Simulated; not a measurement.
This script for a relaxation of the ions of GdZn, space group Pm-3m with the program, Python API holds a mistake.

The script, `gdzn_relax.py`:
```python
import dft as az
from ase import Atoms
from ase.neighborlist import neighbor_list
import numpy as np

gdzn = (
    az.Lattice.from_parameters(3.618, 3.618, 3.618, alpha=90.0, beta=90.0, gamma=90.0)
    .atom("Gd", [0.0, 0.0, 0.0])
    .atom("Zn", [0.5, 0.5, 0.5])
    .moments(Gd=7)
)

base = (
    gdzn.calculation()
    .spin("collinear")
    .scf(tolerance=1e-08)
    .functional(az.Functional.R2SCAN)
    .basis(19 * az.Ha)
    .occupations("Fermi-Dirac")
    .kpoints(6)
    .relax(force_tolerance=0.05, max_steps=30, steps=0.05, random_displacement=True, displacement_amplitude=0.03, displacement_seed=37)
    .density()
)
steps = []


def follow(event):
    if event["event"] != "relax_step":
        return
    row = event["data"]
    steps.append(row)
    print(f"step {row['step']:3d}  E = {row['lagrangian_ev']:.5f} eV  largest force component = {row['allowed_force_max_ev_ang']:.4f} eV/A")


outcome = base.session().plan(threads=1).execute(on_event=follow)
r = outcome.report

first, last = steps[0], steps[-1]
symbols = [site.symbol for site in outcome.lattice.sites]
print(f"energy gained {first['lagrangian_ev'] - last['lagrangian_ev']:.4f} eV in {len(steps) - 1} steps")

final = Atoms(symbols, positions=last["positions_ang"], cell=outcome.lattice.cell_ang, pbc=True)
i, j, d = neighbor_list("ijd", final, 4.5)
print("neighbours within 1.1 times the shortest distance of each atom (A)")
for atom in range(len(final)):
    near = [m for m in np.argsort(d) if i[m] == atom]
    shell = [m for m in near if d[m] < 1.1 * d[near[0]]]
    print(f"{symbols[atom]}{atom} ({len(shell)}):", ", ".join(f"{symbols[j[m]]} {d[m]:.3f}" for m in shell))

print("relaxed fractional positions")
for site in outcome.lattice.sites:
    print(f"  {site.symbol:2s}", " ".join(f"{v % 1:8.5f}" for v in np.round(site.position_frac, 5)))

print("%-22s %14.5f eV" % ("F = E - TS", r["free_energy_ev"]))
print("%-22s %14.5f eV" % ("E", r["internal_energy_ev"]))
print("%-22s %14.5f eV" % ("Harris-Foulkes", r["harris_foulkes_ev"]))
print("%-22s %14.5f eV" % ("Fermi level", r["fermi_energy_ev"]))

print(f"net moment {r['magnetization_mub']:.3f} muB, absolute {r['absolute_magnetization_mub']:.3f} muB")
for index, (site, m) in enumerate(zip(outcome.lattice.sites, r["site_moments_mub"])):
    print(f"  {index:2d} {site.symbol:2s} {m:7.3f}")

rho = outcome.density()
total = sum(ch.density_e_per_ang3 for ch in rho.channels[:2]) if len(rho.channels) < 3 else rho.channels[0].density_e_per_ang3
print("grid", rho.dims, "electrons", round(float(total.mean() * rho.cell_volume_ang3), 4))
profile = total.mean(axis=(0, 2))
print("planar average along grid axis 1 (e/A^3):")
print(np.array2string(profile[:: max(len(profile) // 16, 1)], precision=4))
```

```console
$ python gdzn_relax.py
Traceback (most recent call last):
  File "gdzn_relax.py", line 21, in <module>
    .relax(force_tolerance=0.05, max_steps=30, steps=0.05, random_displacement=True, displacement_amplitude=0.03, displacement_seed=37)
     ~~~~~^^^^^^^^^^^^^^^^^^^^^^^^^^^^^^^^^^^^^^^^^^^^^^^^^^^^^^^^^^^^^^^^^^^^^^^^^^^^^^^^^^^^^^^^^^^^^^^^^^^^^^^^^^^^^^^^^^^^^^^^^^^^^
TypeError: RelaxStep.relax() got an unexpected keyword argument 'steps'. Did you mean 'stress'?
```

What is wrong, and how is it mended?

The correction:

```diff
--- before
+++ after
@@ -20,3 +20,3 @@
     .kpoints(6)
-    .relax(force_tolerance=0.05, max_steps=30, steps=0.05, random_displacement=True, displacement_amplitude=0.03, displacement_seed=37)
+    .relax(force_tolerance=0.05, max_steps=30, random_displacement=True, displacement_amplitude=0.03, displacement_seed=37)
     .density()
```

With that change:

```console
$ python gdzn_relax.py
step   1  E = -12672.63066 eV  largest force component = 0.1079 eV/A
step   2  E = -12672.63323 eV  largest force component = 0.0137 eV/A
energy gained 0.0026 eV in 1 steps
neighbours within 1.1 times the shortest distance of each atom (A)
Gd0 (8): Zn 3.129, Zn 3.129, Zn 3.131, Zn 3.132, Zn 3.135, Zn 3.135, Zn 3.137, Zn 3.138
Zn1 (8): Gd 3.129, Gd 3.129, Gd 3.131, Gd 3.132, Gd 3.135, Gd 3.135, Gd 3.137, Gd 3.138
relaxed fractional positions
  Gd  0.00013  0.00568  0.00018
  Zn  0.49873  0.50552  0.49958
F = E - TS               -12672.63323 eV
E                        -12672.59149 eV
Harris-Foulkes           -12672.63323 eV
Fermi level                  11.87635 eV
net moment 7.655 muB, absolute 7.681 muB
   0 Gd   7.282
   1 Zn   0.017
grid (27, 27, 27) electrons 30.0
planar average along grid axis 1 (e/A^3):
[1.2074 1.1682 1.0258 0.8169 0.5966 0.4152 0.2952 0.2336 0.2189 0.2455
 0.3311 0.5282 0.8648 1.1985 1.2542 0.9769 0.6159 0.3752 0.263  0.2221
 0.2243 0.2704 0.3715 0.5351 0.7479 0.9665 1.1343]
```

Notes:
- Absolute energies stand on the zero of these potentials, so only differences at equal settings mean something. A total without «per atom» is that of the cell as typed.
- Open f shells: without a Hubbard U, without spin-orbit coupling; the state reached hangs on the start and needn't be the lowest.
- The mesh is modest for a metal, so energies can be off by several to tens of meV an atom and pressures by half a GPa or more; differences at equal mesh fare better.
- An absolute Fermi energy rests on an arbitrary zero of the periodic potential and has no direct meaning.
- Energies along a relaxation are free energies. A last row that repeats the one before re-solves the same geometry more tightly.
- The first row is the displaced cell, and groups found at tight tolerances show what the force threshold leaves of the kick.
- r2SCAN tends to overestimate the moments of itinerant magnets.
- Densities and potentials on the grid are those of the valence electrons, and inside the cores they hang on the potentials used.
- The starting cell is as deposited in a crystallographic database; the results hold for this polymorph, which needn't be the stable one.
- Hardware and time: 110 s on 1 thread of Intel(R) Xeon(R) 6975P-C (Granite Rapids) (shared host), peak memory 0.83 GiB.

(Lines on the test bed's own set-up are left out of the output.)
